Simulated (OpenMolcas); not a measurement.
# Cm⁴⁺: CASSCF and CASPT2 terms and fine-structure levels, part 2 of 3

Wanted: the level scheme of Cm⁴⁺ from active-space wave functions, then second-order correlation under several settings.

OpenMolcas 26.06; ANO-RCC-VDZ, DKH2, active space 6 electrons in 7 orbitals (5f), orbitals: highest spin of each parity. Earlier steps stand in the parts before.

### 6 CASPT2: IPEA 0.3, sigma1 regulariser 0.15 (closed shells correlated: 5d 6s 6p)

Input file a.inp:

```
>>> COPY JOB001 $Project.JobIph
&CASPT2
Multistate=7 1 2 3 4 5 6 7
Frozen=15 19
IPEA=0.3
Sig1=0.15
MaxIter=60
WThr=0.0 0.3 0.05
PrWF=0.5
NoMix
>>> COPY JOB002 $Project.JobIph
&CASPT2
Multistate=31 1 2 3 4 5 6 7 8 9 10 11 12 13 14 15 16 17 18 19 20 21 22
23 24 25 26 27 28 29 30 31
Frozen=15 19
IPEA=0.3
Sig1=0.15
MaxIter=60
WThr=0.0 0.3 0.05
PrWF=0.5
NoMix
```

Started as:

```console
OMP_NUM_THREADS=1 MOLCAS_MEM=2252 MOLCAS_PROJECT=a pymolcas a.inp > a.log
```

The program printed:

```text
Orbital specifications:
      -----------------------

      Symmetry species                           1   2
                                                ag  au
      Frozen orbitals                           15  19
      Inactive orbitals                          6   3
      Active orbitals                            0   7
      Secondary orbitals                        12  13
      Deleted orbitals                           0   0
      Number of basis functions                 33  42
Type of calculation                        MS-CASPT2
      Fock operator                              state-specific
      IPEA shift                                 0.30
      Real shift                                 0.00
      Imaginary shift                            0.00
      Sigma^1 regularizer                        0.15
      The input orbitals will be transformed to quasi-canonical
Reference energy:      -31188.5056023893
      E2 (Non-variational):      -0.4182930549
      Shift correction:          -0.0000015817
      E2 (Variational):          -0.4182946365
      Total energy:          -31188.9238970258
      Residual norm:              0.0000001762
      Reference weight:           0.92519
      Contributions to the CASPT2 correlation energy
      Active & Virtual Only:         -0.0230521478
      One Inactive Excited:          -0.0922653959
      Two Inactive Excited:          -0.3029755112
Reference energy:      -31188.5056023893
      E2 (Non-variational):      -0.4183270823
      Shift correction:          -0.0000016135
      E2 (Variational):          -0.4183286958
      Total energy:          -31188.9239310851
      Residual norm:              0.0000001764
      Reference weight:           0.92516
      Contributions to the CASPT2 correlation energy
      Active & Virtual Only:         -0.0230533976
      One Inactive Excited:          -0.0922940477
      Two Inactive Excited:          -0.3029796370
::    CASPT2 Root  1     Total energy: -31188.92389703
::    CASPT2 Root  2     Total energy: -31188.92393109
::    CASPT2 Root  3     Total energy: -31188.92362636
::    CASPT2 Root  4     Total energy: -31188.92352546
::    CASPT2 Root  5     Total energy: -31188.92375474
::    CASPT2 Root  6     Total energy: -31188.92383680
::    CASPT2 Root  7     Total energy: -31188.92381559
::    MS-CASPT2 Root  1     Total energy: -31188.92394751
::    MS-CASPT2 Root  2     Total energy: -31188.92390309
::    MS-CASPT2 Root  3     Total energy: -31188.92382951
::    MS-CASPT2 Root  4     Total energy: -31188.92381245
::    MS-CASPT2 Root  5     Total energy: -31188.92375057
::    MS-CASPT2 Root  6     Total energy: -31188.92362076
::    MS-CASPT2 Root  7     Total energy: -31188.92352317
Orbital specifications:
      -----------------------

      Symmetry species                           1   2
                                                ag  au
      Frozen orbitals                           15  19
      Inactive orbitals                          6   3
      Active orbitals                            0   7
      Secondary orbitals                        12  13
      Deleted orbitals                           0   0
      Number of basis functions                 33  42
Type of calculation                        MS-CASPT2
      Fock operator                              state-specific
      IPEA shift                                 0.30
      Real shift                                 0.00
      Imaginary shift                            0.00
      Sigma^1 regularizer                        0.15
      The input orbitals will be transformed to quasi-canonical
Reference energy:      -31188.4141109166
      E2 (Non-variational):      -0.4292419996
      Shift correction:          -0.0000021913
      E2 (Variational):          -0.4292441910
      Total energy:          -31188.8433551075
      Residual norm:              0.0000001696
      Reference weight:           0.92265
      Contributions to the CASPT2 correlation energy
      Active & Virtual Only:         -0.0286231142
      One Inactive Excited:          -0.0896051906
      Two Inactive Excited:          -0.3110136949
Reference energy:      -31188.4141109166
      E2 (Non-variational):      -0.4294786218
      Shift correction:          -0.0000023041
      E2 (Variational):          -0.4294809259
      Total energy:          -31188.8435918425
      Residual norm:              0.0000001747
      Reference weight:           0.92247
      Contributions to the CASPT2 correlation energy
      Active & Virtual Only:         -0.0286453475
      One Inactive Excited:          -0.0898155155
      Two Inactive Excited:          -0.3110177588
::    CASPT2 Root  1     Total energy: -31188.84335511
::    CASPT2 Root  2     Total energy: -31188.84359184
::    CASPT2 Root  3     Total energy: -31188.84361326
::    CASPT2 Root  4     Total energy: -31188.84347691
::    CASPT2 Root  5     Total energy: -31188.84346806
::    CASPT2 Root  6     Total energy: -31188.81246912
::    CASPT2 Root  7     Total energy: -31188.81241052
::    CASPT2 Root  8     Total energy: -31188.81231483
::    CASPT2 Root  9     Total energy: -31188.81239207
::    CASPT2 Root 10     Total energy: -31188.81261741
::    CASPT2 Root 11     Total energy: -31188.81234787
::    CASPT2 Root 12     Total energy: -31188.81247820
::    CASPT2 Root 13     Total energy: -31188.81265121
::    CASPT2 Root 14     Total energy: -31188.81243402
::    CASPT2 Root 15     Total energy: -31188.81254823
::    CASPT2 Root 16     Total energy: -31188.81237743
::    CASPT2 Root 17     Total energy: -31188.81260028
::    CASPT2 Root 18     Total energy: -31188.81266726
::    CASPT2 Root 19     Total energy: -31188.81232721
::    CASPT2 Root 20     Total energy: -31188.81233823
::    CASPT2 Root 21     Total energy: -31188.81258875
::    CASPT2 Root 22     Total energy: -31188.81249608
::    CASPT2 Root 23     Total energy: -31188.82408885
::    CASPT2 Root 24     Total energy: -31188.82411522
::    CASPT2 Root 25     Total energy: -31188.82398737
::    CASPT2 Root 26     Total energy: -31188.82412132
::    CASPT2 Root 27     Total energy: -31188.82415230
::    CASPT2 Root 28     Total energy: -31188.82415768
::    CASPT2 Root 29     Total energy: -31188.82418247
::    CASPT2 Root 30     Total energy: -31188.82409262
```

This run took 25 s in all on 1 thread of Arm Neoverse V1, shared host.

These are the single-state energies of the run (the lines without MS-).

Spin-free terms, from the roots grouped by L:

```tsv
configuration	term	E (cm-1)	spread (cm-1)
5f6	7F	0.0	89
5f6	5D	17620	57
```

Levels with spin-orbit coupling, from the RASSI matrix with the averaged CASPT2 term energies on its diagonal:

```
Configuration  Term  J  E (cm-1)      g  Leading %
          5f6    7F  0       0.0                69
          5f6    7F  1      1710  1.501         73
          5f6    7F  2      4750  1.499         82
          5f6    7F  3      8310  1.495         90
          5f6    7F  4     11420  1.487         94
          5f6    7F  5     13440  1.477         90
          5f6    7F  6     14260  1.471         82
```

### 7 CASPT2: IPEA 0.35 (closed shells correlated: 5d 6s 6p)

Changes to a.inp since step 6:

```diff
@@ -3,5 +3,5 @@
 Multistate=7 1 2 3 4 5 6 7
+NoMult
 Frozen=15 19
-IPEA=0.3
-Sig1=0.15
+IPEA=0.35
 MaxIter=60
@@ -14,5 +14,5 @@
 23 24 25 26 27 28 29 30 31
+NoMult
 Frozen=15 19
-IPEA=0.3
-Sig1=0.15
+IPEA=0.35
 MaxIter=60
```

The program printed:

```text
Orbital specifications:
      -----------------------

      Symmetry species                           1   2
                                                ag  au
      Frozen orbitals                           15  19
      Inactive orbitals                          6   3
      Active orbitals                            0   7
      Secondary orbitals                        12  13
      Deleted orbitals                           0   0
      Number of basis functions                 33  42
Type of calculation                        SS-CASPT2
      Fock operator                              state-specific
      IPEA shift                                 0.35
      Real shift                                 0.00
      Imaginary shift                            0.00
      The input orbitals will be transformed to quasi-canonical
Reference energy:      -31188.5056023893
      E2 (Non-variational):      -0.4169536302
      E2 (Variational):          -0.4169536415
      Total energy:          -31188.9225560308
      Residual norm:              0.0000001649
      Reference weight:           0.92583
      Contributions to the CASPT2 correlation energy
      Active & Virtual Only:         -0.0227324086
      One Inactive Excited:          -0.0916894026
      Two Inactive Excited:          -0.3025318190
Reference energy:      -31188.5056023893
      E2 (Non-variational):      -0.4169948071
      E2 (Variational):          -0.4169948185
      Total energy:          -31188.9225972078
      Residual norm:              0.0000001659
      Reference weight:           0.92579
      Contributions to the CASPT2 correlation energy
      Active & Virtual Only:         -0.0227340620
      One Inactive Excited:          -0.0917247797
      Two Inactive Excited:          -0.3025359655
::    CASPT2 Root  1     Total energy: -31188.92255603
::    CASPT2 Root  2     Total energy: -31188.92259721
::    CASPT2 Root  3     Total energy: -31188.92229055
::    CASPT2 Root  4     Total energy: -31188.92218283
::    CASPT2 Root  5     Total energy: -31188.92241996
::    CASPT2 Root  6     Total energy: -31188.92249886
::    CASPT2 Root  7     Total energy: -31188.92247828
Orbital specifications:
      -----------------------

      Symmetry species                           1   2
                                                ag  au
      Frozen orbitals                           15  19
      Inactive orbitals                          6   3
      Active orbitals                            0   7
      Secondary orbitals                        12  13
      Deleted orbitals                           0   0
      Number of basis functions                 33  42
Type of calculation                        SS-CASPT2
      Fock operator                              state-specific
      IPEA shift                                 0.35
      Real shift                                 0.00
      Imaginary shift                            0.00
      The input orbitals will be transformed to quasi-canonical
Reference energy:      -31188.4141109166
      E2 (Non-variational):      -0.4273561978
      E2 (Variational):          -0.4273562091
      Total energy:          -31188.8414671257
      Residual norm:              0.0000001588
      Reference weight:           0.92362
      Contributions to the CASPT2 correlation energy
      Active & Virtual Only:         -0.0281159682
      One Inactive Excited:          -0.0887930738
      Two Inactive Excited:          -0.3104471559
Reference energy:      -31188.4141109166
      E2 (Non-variational):      -0.4275965243
      E2 (Variational):          -0.4275965360
      Total energy:          -31188.8417074526
      Residual norm:              0.0000001628
      Reference weight:           0.92344
      Contributions to the CASPT2 correlation energy
      Active & Virtual Only:         -0.0281389552
      One Inactive Excited:          -0.0890058042
      Two Inactive Excited:          -0.3104517649
::    CASPT2 Root  1     Total energy: -31188.84146713
::    CASPT2 Root  2     Total energy: -31188.84170745
::    CASPT2 Root  3     Total energy: -31188.84172918
::    CASPT2 Root  4     Total energy: -31188.84159098
::    CASPT2 Root  5     Total energy: -31188.84158203
::    CASPT2 Root  6     Total energy: -31188.81076227
::    CASPT2 Root  7     Total energy: -31188.81067439
::    CASPT2 Root  8     Total energy: -31188.81058098
::    CASPT2 Root  9     Total energy: -31188.81064189
::    CASPT2 Root 10     Total energy: -31188.81092537
::    CASPT2 Root 11     Total energy: -31188.81062817
::    CASPT2 Root 12     Total energy: -31188.81077115
::    CASPT2 Root 13     Total energy: -31188.81093161
::    CASPT2 Root 14     Total energy: -31188.81071801
::    CASPT2 Root 15     Total energy: -31188.81084603
::    CASPT2 Root 16     Total energy: -31188.81064879
::    CASPT2 Root 17     Total energy: -31188.81089484
::    CASPT2 Root 18     Total energy: -31188.81099304
::    CASPT2 Root 19     Total energy: -31188.81058600
::    CASPT2 Root 20     Total energy: -31188.81060631
::    CASPT2 Root 21     Total energy: -31188.81090943
::    CASPT2 Root 22     Total energy: -31188.81079868
::    CASPT2 Root 23     Total energy: -31188.82214134
::    CASPT2 Root 24     Total energy: -31188.82216979
::    CASPT2 Root 25     Total energy: -31188.82202222
::    CASPT2 Root 26     Total energy: -31188.82216121
::    CASPT2 Root 27     Total energy: -31188.82219590
::    CASPT2 Root 28     Total energy: -31188.82220742
::    CASPT2 Root 29     Total energy: -31188.82222973
::    CASPT2 Root 30     Total energy: -31188.82214020
```

This run took 16 s in all on 1 thread of Arm Neoverse V1, shared host.


Fine-structure levels, from the RASSI matrix with the averaged CASPT2 term energies on its diagonal:

```json
{"Configuration": "5f6", "Term": "7F", "J": "0", "E (cm-1)": "0.0", "g": "", "Leading %": "69", "Second": "31 5D"}
{"Configuration": "5f6", "Term": "7F", "J": "1", "E (cm-1)": "1705", "g": "1.501", "Leading %": "74", "Second": "26 5D"}
{"Configuration": "5f6", "Term": "7F", "J": "2", "E (cm-1)": "4730", "g": "1.499", "Leading %": "82", "Second": "18 5D"}
{"Configuration": "5f6", "Term": "7F", "J": "3", "E (cm-1)": "8290", "g": "1.495", "Leading %": "90", "Second": "9 5D"}
{"Configuration": "5f6", "Term": "7F", "J": "4", "E (cm-1)": "11390", "g": "1.487", "Leading %": "94", "Second": "4 5G"}
{"Configuration": "5f6", "Term": "7F", "J": "5", "E (cm-1)": "13410", "g": "1.478", "Leading %": "90", "Second": "10 5G"}
{"Configuration": "5f6", "Term": "7F", "J": "6", "E (cm-1)": "14250", "g": "1.471", "Leading %": "82", "Second": "18 5G"}
```

(Continued in part 3 of 3.)
